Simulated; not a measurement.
# C5H9NO: one molecule under many settings, part 2 of 2

Gaussian basis; the settings change from run to run. The steps go on from the part before.

### Step 8. PBE0-DH/pcseg-2

Set apart from the defaults: finite nuclei, the search for lower states set to light.

Input file in.yaml:

```yaml
crystal:
  periodic: [false, false, false]
  atoms:
    - {symbol: C, position_ang: [-1.733129, 1.064705, 0.256081]}
    - {symbol: O, position_ang: [-1.079891, -0.162666, 0.487054]}
    - {symbol: C, position_ang: [0.286476, -0.219953, 0.143142]}
    - {symbol: C, position_ang: [0.757813, -1.603864, 0.562949]}
    - {symbol: C, position_ang: [0.528422, 0.016816, -1.345299]}
    - {symbol: C, position_ang: [1.037155, 0.797177, 0.916831]}
    - {symbol: N, position_ang: [1.615916, 1.592806, 1.511428]}
    - {symbol: H, position_ang: [-2.724491, 0.970188, 0.697208]}
    - {symbol: H, position_ang: [-1.208886, 1.897884, 0.738574]}
    - {symbol: H, position_ang: [-1.843340, 1.278980, -0.812257]}
    - {symbol: H, position_ang: [1.825412, -1.721776, 0.376100]}
    - {symbol: H, position_ang: [0.206881, -2.349012, -0.012811]}
    - {symbol: H, position_ang: [0.560880, -1.760105, 1.623293]}
    - {symbol: H, position_ang: [0.249338, 1.026443, -1.646675]}
    - {symbol: H, position_ang: [1.583871, -0.124097, -1.581454]}
    - {symbol: H, position_ang: [-0.062407, -0.703536, -1.914171]}
basis:
  gaussian: {orbitals: pcseg-2, nuclear_model: gaussian}
hamiltonian: {xc: {name: PBE0-DH}}
scf: {lower_state_search: light}
```

Launch:

```bash
> dft run in.yaml --threads 2 --pin off --events-out ev --progress --plain --max-ram 22528MiB --backend cuda --devices 0, --max-vram 18GiB
```

The log of the run:

```text
Functional definition: PBE0-DH
  name "PBE0-DH"
  cite "Brémond & Adamo, J. Chem. Phys. 135, 024106 (2011) doi:10.1063/1.3604569"
  cite "Perdew, Burke & Ernzerhof, Phys. Rev. Lett. 77, 3865 (1996) doi:10.1103/PhysRevLett.77.3865"
  parameter a = 1/2
  parameter c = 1/8
  exchange = (1 - a)*pbe_x + a*exact_x
  correlation = (1 - c)*pbe_c + c*(mp2_os + mp2_ss)
1980 factors; integrals over basis functions are off by at most 1.2e-3 eV
mean field evaluation 1: about -8848.1827 eV, gradient 5.9e1 eV
mean field evaluation 2: about -8848.4260 eV, gradient 5.9e1 eV
mean field evaluation 4: about -8855.3411 eV, gradient 1.4e1 eV
mean field evaluation 8: about -8855.7054 eV, gradient 1.1e0 eV
mean field evaluation 16: about -8855.7080 eV, gradient 2.9e-4 eV
mean field -8855.70798950 eV, -325.4412659997 hartree, gradient 4.8e-6 eV, S^2 0.000000; 0 other end points of the search recorded, 0 dependent functions left out
7 core orbitals not correlated: weight in the atoms' cores, before any rotation towards them, 1.000 or more for the frozen orbitals, at most 0.000 for the correlated occupied ones
reference -8855.70801828 eV, -325.4412670573 hartree; 20, 20 occupied and 309, 309 virtual orbitals, 1980 factors
second order -41.94529558 eV of doubles, -0.00000000 eV of singles
Total energy: -8860.95118023 eV, -325.6339497049 hartree
```

Wall time 2.7 s (1 × H100 (card shared with other runs) with 2 threads of AMD EPYC 7R13, shared host); peak host memory 1.6 GiB.

### Step 9. PBE-QIDH/pcseg-2

Options: coordinates scaled by 1.05, a grid of angular degree 23.

Input file in.yaml:

```yaml
crystal:
  periodic: [false, false, false]
  atoms:
    - {symbol: C, position_ang: [-1.819785, 1.117940, 0.268885]}
    - {symbol: O, position_ang: [-1.133886, -0.170800, 0.511407]}
    - {symbol: C, position_ang: [0.300800, -0.230951, 0.150299]}
    - {symbol: C, position_ang: [0.795704, -1.684058, 0.591096]}
    - {symbol: C, position_ang: [0.554843, 0.017657, -1.412564]}
    - {symbol: C, position_ang: [1.089013, 0.837036, 0.962672]}
    - {symbol: N, position_ang: [1.696712, 1.672447, 1.586999]}
    - {symbol: H, position_ang: [-2.860716, 1.018698, 0.732068]}
    - {symbol: H, position_ang: [-1.269331, 1.992778, 0.775503]}
    - {symbol: H, position_ang: [-1.935507, 1.342929, -0.852870]}
    - {symbol: H, position_ang: [1.916683, -1.807865, 0.394905]}
    - {symbol: H, position_ang: [0.217225, -2.466462, -0.013451]}
    - {symbol: H, position_ang: [0.588924, -1.848110, 1.704458]}
    - {symbol: H, position_ang: [0.261805, 1.077765, -1.729009]}
    - {symbol: H, position_ang: [1.663064, -0.130302, -1.660527]}
    - {symbol: H, position_ang: [-0.065527, -0.738713, -2.009879]}
basis:
  gaussian: {orbitals: pcseg-2, final_grid: {core_spheres: 8, valence_spheres: 7, degree: 23}}
hamiltonian: {xc: {name: PBE-QIDH}}
```

Same command.

The log of the run:

```text
Functional definition: PBE-QIDH
  name "PBE-QIDH"
  cite "Brémond, Sancho-García, Pérez-Jiménez & Adamo, J. Chem. Phys. 141, 031101 (2014) doi:10.1063/1.4890314"
  cite "Perdew, Burke & Ernzerhof, Phys. Rev. Lett. 77, 3865 (1996) doi:10.1103/PhysRevLett.77.3865"
  parameter a = 3^(-1/3)
  parameter c = 1/3
  exchange = (1 - a)*pbe_x + a*exact_x
  correlation = (1 - c)*pbe_c + c*(mp2_os + mp2_ss)
1958 factors; integrals over basis functions are off by at most 1.1e-3 eV
mean field evaluation 1: about -8839.2755 eV, gradient 4.9e1 eV
mean field evaluation 2: about -8839.5722 eV, gradient 4.9e1 eV
mean field evaluation 4: about -8844.6886 eV, gradient 1.2e1 eV
mean field evaluation 8: about -8845.0153 eV, gradient 1.0e0 eV
mean field evaluation 16: about -8845.0174 eV, gradient 7.6e-4 eV
mean field -8845.01742919 eV, -325.0483951544 hartree, gradient 8.8e-6 eV, S^2 0.000000; 0 other end points of the search recorded, 0 dependent functions left out
7 core orbitals not correlated: weight in the atoms' cores, before any rotation towards them, 1.000 or more for the frozen orbitals, at most 0.000 for the correlated occupied ones
reference -8845.01744488 eV, -325.0483957310 hartree; 20, 20 occupied and 309, 309 virtual orbitals, 1958 factors
second order -39.29853718 eV of doubles, -0.00000000 eV of singles
Total energy: -8858.11695727 eV, -325.5297939323 hartree
```

Run time: 3 s. Hardware: 1 × H100 (card shared with other runs) with 2 threads of AMD EPYC 7R13, shared host; peak host memory 1.5 GiB.

### Step 10. wPBEh/def2-SVPD

Input file in.yaml:

```yaml
crystal:
  periodic: [false, false, false]
  atoms:
    - {symbol: C, position_ang: [-1.733129, 1.064705, 0.256081]}
    - {symbol: O, position_ang: [-1.079891, -0.162666, 0.487054]}
    - {symbol: C, position_ang: [0.286476, -0.219953, 0.143142]}
    - {symbol: C, position_ang: [0.757813, -1.603864, 0.562949]}
    - {symbol: C, position_ang: [0.528422, 0.016816, -1.345299]}
    - {symbol: C, position_ang: [1.037155, 0.797177, 0.916831]}
    - {symbol: N, position_ang: [1.615916, 1.592806, 1.511428]}
    - {symbol: H, position_ang: [-2.724491, 0.970188, 0.697208]}
    - {symbol: H, position_ang: [-1.208886, 1.897884, 0.738574]}
    - {symbol: H, position_ang: [-1.843340, 1.278980, -0.812257]}
    - {symbol: H, position_ang: [1.825412, -1.721776, 0.376100]}
    - {symbol: H, position_ang: [0.206881, -2.349012, -0.012811]}
    - {symbol: H, position_ang: [0.560880, -1.760105, 1.623293]}
    - {symbol: H, position_ang: [0.249338, 1.026443, -1.646675]}
    - {symbol: H, position_ang: [1.583871, -0.124097, -1.581454]}
    - {symbol: H, position_ang: [-0.062407, -0.703536, -1.914171]}
basis:
  gaussian: {orbitals: def2-SVPD}
hamiltonian: {xc: {name: wPBEh}}
output: {forces: true}
```

Launch:

```bash
> dft run in.yaml --threads 2 --pin off --events-out ev --progress --plain --max-ram 22528MiB --backend cpu
```

The log of the run:

```text
Functional definition: wPBEh
  name "wPBEh"
  cite "Heyd, Scuseria & Ernzerhof, J. Chem. Phys. 118, 8207 (2003) doi:10.1063/1.1564060"
  cite "Krukau, Vydrov, Izmaylov & Scuseria, J. Chem. Phys. 125, 224106 (2006) doi:10.1063/1.2404663"
  cite "Heyd & Scuseria, J. Chem. Phys. 120, 7274 (2004) doi:10.1063/1.1668634"
  cite "Ernzerhof & Perdew, J. Chem. Phys. 109, 3313 (1998) doi:10.1063/1.476928"
  cite "Perdew, Burke & Ernzerhof, Phys. Rev. Lett. 77, 3865 (1996) doi:10.1103/PhysRevLett.77.3865"
  parent pbe
  parameter a = 0.25
  parameter omega = 0.11/bohr
  exchange = wpbe_x - a*pbe_x_sr(omega) + a*exact_x_sr(omega)
  correlation = pbe_c
1781 factors; their error is unknown
226 factors; integrals over basis functions are off by at most 2.1e-7 eV
mean field evaluation 1: about -8842.8723 eV, gradient 6.5e1 eV
mean field evaluation 2: about -8837.4615 eV, gradient 8.2e1 eV
mean field evaluation 4: about -8852.3277 eV, gradient 5.1e0 eV
mean field evaluation 8: about -8852.3913 eV, gradient 1.5e-1 eV
mean field evaluation 16: about -8852.3547 eV, gradient 3.1e-4 eV
mean field -8852.35469819 eV, -325.3180348169 hartree, gradient 3.9e-5 eV, S^2 0.000000; 0 other end points of the search recorded, 0 dependent functions left out
the calculation of the forces begins
reference -8852.35474688 eV, -325.3180366061 hartree; 27, 27 occupied and 188, 188 virtual orbitals, 1781 factors
Total energy: -8852.35474688 eV, -325.3180366061 hartree
Atom 0 at    -1.733129     1.064705     0.256081 Å, force     0.033552    -0.245827     0.070815 eV/Å
Atom 1 at    -1.079891    -0.162666     0.487054 Å, force     0.000192     0.131898    -0.053921 eV/Å
Atom 2 at     0.286476    -0.219953     0.143142 Å, force    -0.067338    -0.092540     0.017733 eV/Å
Atom 3 at     0.757813    -1.603864     0.562949 Å, force    -0.020225     0.073832    -0.010931 eV/Å
Atom 4 at     0.528422     0.016816    -1.345299 Å, force    -0.042539    -0.009540     0.084718 eV/Å
Atom 5 at     1.037155     0.797177     0.916831 Å, force    -0.343033    -0.464793    -0.338750 eV/Å
Atom 6 at     1.615916     1.592806     1.511428 Å, force     0.438638     0.600980     0.448050 eV/Å
Atom 7 at    -2.724491     0.970188     0.697208 Å, force    -0.208416     0.003815     0.083024 eV/Å
Atom 8 at    -1.208886     1.897884     0.738574 Å, force     0.108067     0.158764     0.103182 eV/Å
Atom 9 at    -1.843340     1.278980    -0.812257 Å, force    -0.020855     0.033755    -0.217279 eV/Å
Atom 10 at     1.825412    -1.721776     0.376100 Å, force     0.222615    -0.037448    -0.039091 eV/Å
Atom 11 at     0.206881    -2.349012    -0.012811 Å, force    -0.108739    -0.154738    -0.118222 eV/Å
Atom 12 at     0.560880    -1.760105     1.623293 Å, force    -0.040693    -0.036201     0.215331 eV/Å
Atom 13 at     0.249338     1.026443    -1.646675 Å, force    -0.050025     0.211731    -0.073625 eV/Å
Atom 14 at     1.583871    -0.124097    -1.581454 Å, force     0.220437    -0.025032    -0.052323 eV/Å
Atom 15 at    -0.062407    -0.703536    -1.914171 Å, force    -0.121637    -0.148655    -0.118709 eV/Å
Dipole moment:    -0.286100    -0.342216    -0.538771 e Å
```

Run time: 8 s. Hardware: 2 threads of AMD EPYC 7R13, shared host; peak memory 0.79 GiB.

Largest force 0.869 eV/Å, dipole 3.36 D.

### Step 11. The runs in one table

| level | charge | multiplicity | geometry | functions | energy (eV) | time |
| --- | --- | --- | --- | --- | --- | --- |
| RPBE/STO-3G | 0 | 1 | relaxed | 44 | -8756.624 | 2.7 s |
| PBEsol/ANO-RCC-VTZP | 0 | 1 | shaken | 336 | -8815.267 | 56 s |
| SVWN5/def2-mTZVP | 0 | 1 | scaled | 165 | -8790.644 | 2.7 s |
| PBE-QIDH/STO-3G | 0 | 1 | relaxed | 44 | -8737.765 | 1.4 s |
| PBE0/def2-TZVPP | -1 | 2 | shaken | 343 | -8851.534 | 5 s |
| B3LYP/cc-pVTZ | 0 | 1 | shaken | 336 | -8854.938 | 1.9 s |
| PBE0-DH/pcseg-2 | 0 | 1 | relaxed | 336 | -8860.951 | 2.7 s |
| PBE-QIDH/pcseg-2 | 0 | 1 | scaled | 336 | -8858.117 | 3 s |
| wPBEh/def2-SVPD | 0 | 1 | relaxed | 215 | -8852.355 | 8 s |

### Step 12. Outcome

The summary covers parts 1 to 2.

| quantity | value |
| --- | --- |
| runs | 9 |
| quickest | PBE-QIDH/STO-3G, 1.4 s |
| slowest | PBEsol/ANO-RCC-VTZP, 56 s |
| spread of total energies, same state and geometry | 123.2 eV |
| dipole, same state and geometry | 2.65 to 3.36 D |

What this shows: PBEsol/ANO-RCC-VTZP took 41 times as long as PBE-QIDH/STO-3G. The jobs differ in tasks and options as well as level. The totals spread over 123 eV; they can't be compared across methods or bases. At the PBE0-D4/def2-TZVP geometry and in the same state, runs without warnings or point charges leave forces up to 8.60 eV/Å (RPBE/STO-3G), against 16.6 eV/Å where the atoms were moved.
